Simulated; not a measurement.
# BrGaH2O2: one molecule under many settings, part 2 of 2

Gaussian basis; the settings change from run to run.

## (7) LC-wPBE/def2-mTZVPP

Set apart from the defaults: the search for lower states set to off.

in.yaml

```yaml
crystal:
  periodic: [false, false, false]
  atoms:
    - {symbol: O, position_ang: [-0.234449, 1.469746, -0.198379]}
    - {symbol: Ga, position_ang: [-0.090418, -0.296216, -0.120179]}
    - {symbol: O, position_ang: [1.046309, -1.012314, 1.028028]}
    - {symbol: Br, position_ang: [-1.322107, -1.653818, -1.449856]}
    - {symbol: H, position_ang: [-0.872355, 1.776904, -0.846796]}
    - {symbol: H, position_ang: [1.515019, -0.348202, 1.540882]}
basis:
  gaussian: {orbitals: def2-mTZVPP}
hamiltonian: {xc: {name: LC-wPBE}}
scf: {lower_state_search: off}
```

Launch:

```console
> dft run in.yaml --threads 4 --pin off --events-out ev --progress --plain --max-ram 10444MiB
```

Standard output:

```text
Functional definition: LC-wPBE
  name "LC-wPBE"
  cite "Vydrov & Scuseria, J. Chem. Phys. 125, 234109 (2006) doi:10.1063/1.2409292"
  cite "Heyd & Scuseria, J. Chem. Phys. 120, 7274 (2004) doi:10.1063/1.1668634"
  cite "Ernzerhof & Perdew, J. Chem. Phys. 109, 3313 (1998) doi:10.1063/1.476928"
  cite "Perdew, Burke & Ernzerhof, Phys. Rev. Lett. 77, 3865 (1996) doi:10.1103/PhysRevLett.77.3865"
  parent pbe
  parameter omega = 0.4/bohr
  exchange = pbe_x_sr(omega) + exact_x_lr(omega)
  correlation = pbe_c
these checks for a lower state are left out or cut short: stability, starts, cluster_reference, orbital_swaps, neighbouring_geometries, increment
1159 factors; their error is unknown
405 factors; integrals over basis functions are off by at most 1.1e-5 eV
mean field evaluation 1: about -126529.0413 eV, gradient 7.3e1 eV
mean field evaluation 2: about -126525.0578 eV, gradient 9.2e1 eV
mean field evaluation 4: about -126537.0715 eV, gradient 1.9e0 eV
mean field evaluation 8: about -126537.0739 eV, gradient 6.9e-2 eV
mean field evaluation 16: about -126537.0393 eV, gradient 3.8e-5 eV
mean field -126537.03925732 eV, -4650.1504228208 hartree, gradient 1.5e-6 eV, S^2 0.000000; 0 other end points of the search recorded, 0 dependent functions left out
reference -126537.03925733 eV, -4650.1504228209 hartree; 42, 42 occupied and 88, 88 virtual orbitals, 1159 factors
Total energy: -126537.03925733 eV, -4650.1504228209 hartree
Checks for a lower state left out: stability, starts, cluster_reference, orbital_swaps, neighbouring_geometries, increment
```

Run time: 0.85 s. Hardware: 4 threads of INTEL XEON PLATINUM 8581C at 2.10GHz, shared host.

## (8) wB97X-V/STO-3G

This run has density fitting with cc-pVTZ-jkfit.

Edit in.yaml of step 7 so:

```diff
@@ -10,4 +10,3 @@
 basis:
-  gaussian: {orbitals: def2-mTZVPP}
-hamiltonian: {xc: {name: LC-wPBE}}
-scf: {lower_state_search: off}
+  gaussian: {orbitals: STO-3G, fitting: {mean_field: cc-pVTZ-jkfit}}
+hamiltonian: {xc: {name: wB97X-V}}
```

Launched as before.

Standard output:

```text
Functional definition: wB97X-V
  name "wB97X-V"
  cite "Mardirossian & Head-Gordon, Phys. Chem. Chem. Phys. 16, 9904 (2014) doi:10.1039/C3CP54374A"
  cite "Becke, J. Chem. Phys. 107, 8554 (1997) doi:10.1063/1.475007"
  cite "Vydrov & Van Voorhis, J. Chem. Phys. 133, 244103 (2010) doi:10.1063/1.3521275"
  parameter omega = 0.3/bohr
  parameter cx = 0.167
  parameter cx1 = 0.603
  parameter cx2 = 1.194
  parameter css0 = 0.556
  parameter css1 = -0.257
  parameter cos0 = 1.219
  parameter cos1 = -1.850
  parameter b = 6.0
  parameter c = 0.01
  exchange = spin_sum(e_x_unif_sr(omega)*poly(b97_u_x, 1 - cx, cx1, cx2)) + cx*exact_x_sr(omega) + exact_x_lr(omega)
  correlation = spin_sum(e_c_pw_same_spin*poly(b97_u_same, css0, css1))
      + integral(e_c_pw_opposite_spin*poly(b97_u_opposite, cos0, cos1)) + vv10(b, c)
632 factors; integrals over basis functions are off by at most 1.9e-2 eV
632 factors; integrals over basis functions are off by at most 3.0e-7 eV
mean field evaluation 1: about -124836.9804 eV, gradient 3.3e2 eV
mean field evaluation 2: about -124958.7827 eV, gradient 1.5e2 eV
mean field evaluation 4: about -125068.5532 eV, gradient 9.5e1 eV
mean field evaluation 8: about -125104.9675 eV, gradient 8.5e-1 eV
mean field evaluation 16: about -125104.9783 eV, gradient 3.6e-3 eV
mean field -125104.97828690 eV, -4597.5231528435 hartree, gradient 8.6e-5 eV, S^2 0.000000; 0 other end points of the search recorded, 0 dependent functions left out
reference -125104.97828588 eV, -4597.5231528060 hartree; 42, 42 occupied and 6, 6 virtual orbitals, 632 factors
Total energy: -125104.97828588 eV, -4597.5231528060 hartree
```

It took 1.2 s on 4 threads of INTEL XEON PLATINUM 8581C at 2.10GHz, shared host.

## (9) PBE-QIDH/def2-mTZVP

Options: unrestricted orbitals, atoms shaken by 0.15 Å, a point charge of 2.00 e beside it.

in.yaml

```yaml
crystal:
  periodic: [false, false, false]
  atoms:
    - {symbol: O, position_ang: [-0.272750, 1.655153, 0.006796]}
    - {symbol: Ga, position_ang: [0.046263, -0.426292, -0.117441]}
    - {symbol: O, position_ang: [1.165675, -1.011803, 0.854765]}
    - {symbol: Br, position_ang: [-1.100507, -1.359651, -1.183569]}
    - {symbol: H, position_ang: [-0.917253, 1.837073, -0.879736]}
    - {symbol: H, position_ang: [1.584224, -0.347269, 1.462943]}
basis:
  gaussian: {orbitals: def2-mTZVP, point_charges: [{charge: 2.00, position_ang: [5.440, -0.204, -0.147]}]}
magnetization: {spin_polarized: true, initial_magnetization: 0}
hamiltonian: {xc: {name: PBE-QIDH}}
output: {forces: true}
```

The command is unchanged.

Standard output:

```text
Functional definition: PBE-QIDH
  name "PBE-QIDH"
  cite "Brémond, Sancho-García, Pérez-Jiménez & Adamo, J. Chem. Phys. 141, 031101 (2014) doi:10.1063/1.4890314"
  cite "Perdew, Burke & Ernzerhof, Phys. Rev. Lett. 77, 3865 (1996) doi:10.1103/PhysRevLett.77.3865"
  parameter a = 3^(-1/3)
  parameter c = 1/3
  exchange = (1 - a)*pbe_x + a*exact_x
  correlation = (1 - c)*pbe_c + c*(mp2_os + mp2_ss)
1142 factors; integrals over basis functions are off by at most 1.2e-3 eV
mean field evaluation 1: about -126496.6179 eV, gradient 4.5e1 eV
mean field evaluation 2: about -126496.6312 eV, gradient 4.5e1 eV
mean field evaluation 4: about -126503.5757 eV, gradient 5.7e0 eV
mean field evaluation 8: about -126503.6964 eV, gradient 2.4e-1 eV
mean field evaluation 16: about -126503.6970 eV, gradient 3.7e-4 eV
mean field -126503.69700706 eV, -4648.9251177240 hartree, gradient 1.4e-6 eV, S^2 0.000000; 0 other end points of the search recorded, 0 dependent functions left out
20 core orbitals not correlated: weight in the atoms' cores, before any rotation towards them, 1.000 or more for the frozen orbitals, at most 0.000 for the correlated occupied ones
reference -126503.69701779 eV, -4648.9251181181 hartree; 22, 22 occupied and 84, 84 virtual orbitals, 1142 factors
second order -25.91507467 eV of doubles, -0.00000000 eV of singles
the calculation of the forces begins
Total energy: -126512.33537601 eV, -4649.2425719276 hartree
Atom 0 at    -0.272750     1.655153     0.006796 Å, force    -1.558320    -2.630951    -3.886568 eV/Å
Atom 1 at     0.046263    -0.426292    -0.117441 Å, force     3.386217    14.466945     5.220529 eV/Å
Atom 2 at     1.165675    -1.011803     0.854765 Å, force     7.153280    -1.055337     5.559957 eV/Å
Atom 3 at    -1.100507    -1.359651    -1.183569 Å, force   -10.558617    -8.812868   -10.090872 eV/Å
Atom 4 at    -0.917253     1.837073    -0.879736 Å, force     2.699878    -0.730581     3.834202 eV/Å
Atom 5 at     1.584224    -0.347269     1.462943 Å, force    -0.992785    -1.201211    -0.645849 eV/Å
Dipole moment:    -0.448923    -0.335530    -0.240503 e Å
```

Run time: 7.5 s. Hardware: 4 threads of INTEL XEON PLATINUM 8581C at 2.10GHz, shared host; peak memory 0.83 GiB.

Largest force 17.058 eV/Å, dipole 2.93 D, ⟨S²⟩ 0.000.

## (10) r2SCAN0/6-31G

Set apart from the defaults: charge -1, multiplicity 2, finite nuclei, D3(BJ) dispersion.

in.yaml

```yaml
crystal:
  periodic: [false, false, false]
  atoms:
    - {symbol: O, position_ang: [-0.234449, 1.469746, -0.198379]}
    - {symbol: Ga, position_ang: [-0.090418, -0.296216, -0.120179]}
    - {symbol: O, position_ang: [1.046309, -1.012314, 1.028028]}
    - {symbol: Br, position_ang: [-1.322107, -1.653818, -1.449856]}
    - {symbol: H, position_ang: [-0.872355, 1.776904, -0.846796]}
    - {symbol: H, position_ang: [1.515019, -0.348202, 1.540882]}
basis:
  gaussian: {orbitals: 6-31G, nuclear_model: gaussian}
total_charge: -1
magnetization: {spin_polarized: true, initial_magnetization: 1}
hamiltonian: {xc: {name: r2SCAN0}, dispersion: d3bj}
output: {forces: true}
```

Launched as before.

Standard output:

```text
Warning: the engine holds no damping parameters fitted to this dispersion correction and functional, so the run takes those fitted to r2scan0 beside the three-body term, which d3bj leaves out (hamiltonian.dispersion, under Limitations)
Functional definition: r2SCAN0
  name "r2SCAN0"
  cite "Bursch, Neugebauer, Ehlert & Grimme, J. Chem. Phys. 156, 134105 (2022) doi:10.1063/5.0086040"
  cite "Furness, Kaplan, Ning, Perdew & Sun, J. Phys. Chem. Lett. 11, 8208 (2020) doi:10.1021/acs.jpclett.0c02405"
  cite "Furness, Kaplan, Ning, Perdew & Sun, J. Phys. Chem. Lett. 11, 9248 (2020) doi:10.1021/acs.jpclett.0c03077"
  parent r2scan
  parameter a = 0.25
  parameter k0 = 0.174
  parameter k1 = 0.065
  parameter a1 = 4.9479
  exchange = (1 - a)*r2scan_x(k0 = k0, k1 = k1, a1 = a1) + a*exact_x
  correlation = r2scan_c
738 factors; integrals over basis functions are off by at most 3.9e-4 eV
mean field evaluation 1: about -126525.4434 eV, gradient 2.8e1 eV
mean field evaluation 2: about -126520.5442 eV, gradient 4.7e1 eV
mean field evaluation 4: about -126528.3580 eV, gradient 1.3e0 eV
mean field evaluation 8: about -126528.3891 eV, gradient 6.6e-2 eV
mean field evaluation 16: about -126528.3892 eV, gradient 1.4e-4 eV
mean field -126528.38918124 eV, -4649.8325383879 hartree, gradient 1.6e-5 eV, S^2 0.753949; 2 other end points of the search recorded, 0 dependent functions left out
the calculation of the forces begins
reference -126528.38919695 eV, -4649.8325389655 hartree; 43, 42 occupied and 37, 38 virtual orbitals, 738 factors
Total energy: -126528.42506873 eV, -4649.8338572291 hartree
Atom 0 at    -0.234449     1.469746    -0.198379 Å, force     0.423106     1.194967     0.486434 eV/Å
Atom 1 at    -0.090418    -0.296216    -0.120179 Å, force     0.678867     0.864599     0.736618 eV/Å
Atom 2 at     1.046309    -1.012314     1.028028 Å, force     0.577725    -0.793395     0.566428 eV/Å
Atom 3 at    -1.322107    -1.653818    -1.449856 Å, force    -1.699284    -2.021602    -1.840330 eV/Å
Atom 4 at    -0.872355     1.776904    -0.846796 Å, force    -0.454236     0.399888    -0.454346 eV/Å
Atom 5 at     1.515019    -0.348202     1.540882 Å, force     0.473821     0.355542     0.505197 eV/Å
Dipole moment:    -0.198606     0.046612    -0.203475 e Å
```

Run time: 3 s. Hardware: 4 threads of INTEL XEON PLATINUM 8581C at 2.10GHz, shared host; peak memory 0.32 GiB.

Largest force 3.219 eV/Å, ⟨S²⟩ 0.754.

## (11) The runs in one table

| level | charge | multiplicity | geometry | functions | energy (eV) | time |
| --- | --- | --- | --- | --- | --- | --- |
| B3LYP5/cc-pVDZ | 1 | 2 | relaxed | 92 | -126534.874 | 13 s |
| wB97/aug-cc-pVDZ | 0 | 1 | relaxed | 136 | -126560.861 | 2.8 s |
| CCSD(T)/STO-3G | 0 | 1 | relaxed | 48 | -125027.412 | 1.3 s |
| revPBE/aug-pcseg-2 | 0 | 1 | relaxed, point charge | 256 | -126547.787 | 15 s |
| wPBEh/cc-pVDZ | 1 | 2 | relaxed | 92 | -126522.193 | 20 s |
| LC-wPBE/def2-mTZVPP | 0 | 1 | relaxed | 130 | -126537.039 | 0.85 s |
| wB97X-V/STO-3G | 0 | 1 | relaxed | 48 | -125104.978 | 1.2 s |
| PBE-QIDH/def2-mTZVP | 0 | 1 | shaken, point charge | 126 | -126512.335 | 7.5 s |
| r2SCAN0/6-31G | -1 | 2 | relaxed | 80 | -126528.425 | 3 s |

## (12) Summary of results

What follows sums up all 2 parts.

| quantity | value |
| --- | --- |
| runs | 9 |
| quickest | LC-wPBE/def2-mTZVPP, 0.85 s |
| slowest | wPBEh/cc-pVDZ, 20 s |
| spread of total energies, same state and geometry | 1533.4 eV |

wPBEh/cc-pVDZ took 24 times as long as LC-wPBE/def2-mTZVPP. The jobs differ in tasks and options as well as level. Total energies at one charge and spin differ by 1533 eV between levels, so only differences within one level mean anything.

Hardware used for the timed runs behind this: 4 threads of AMD EPYC 9R45. The machines were shared, and the program was a development build.
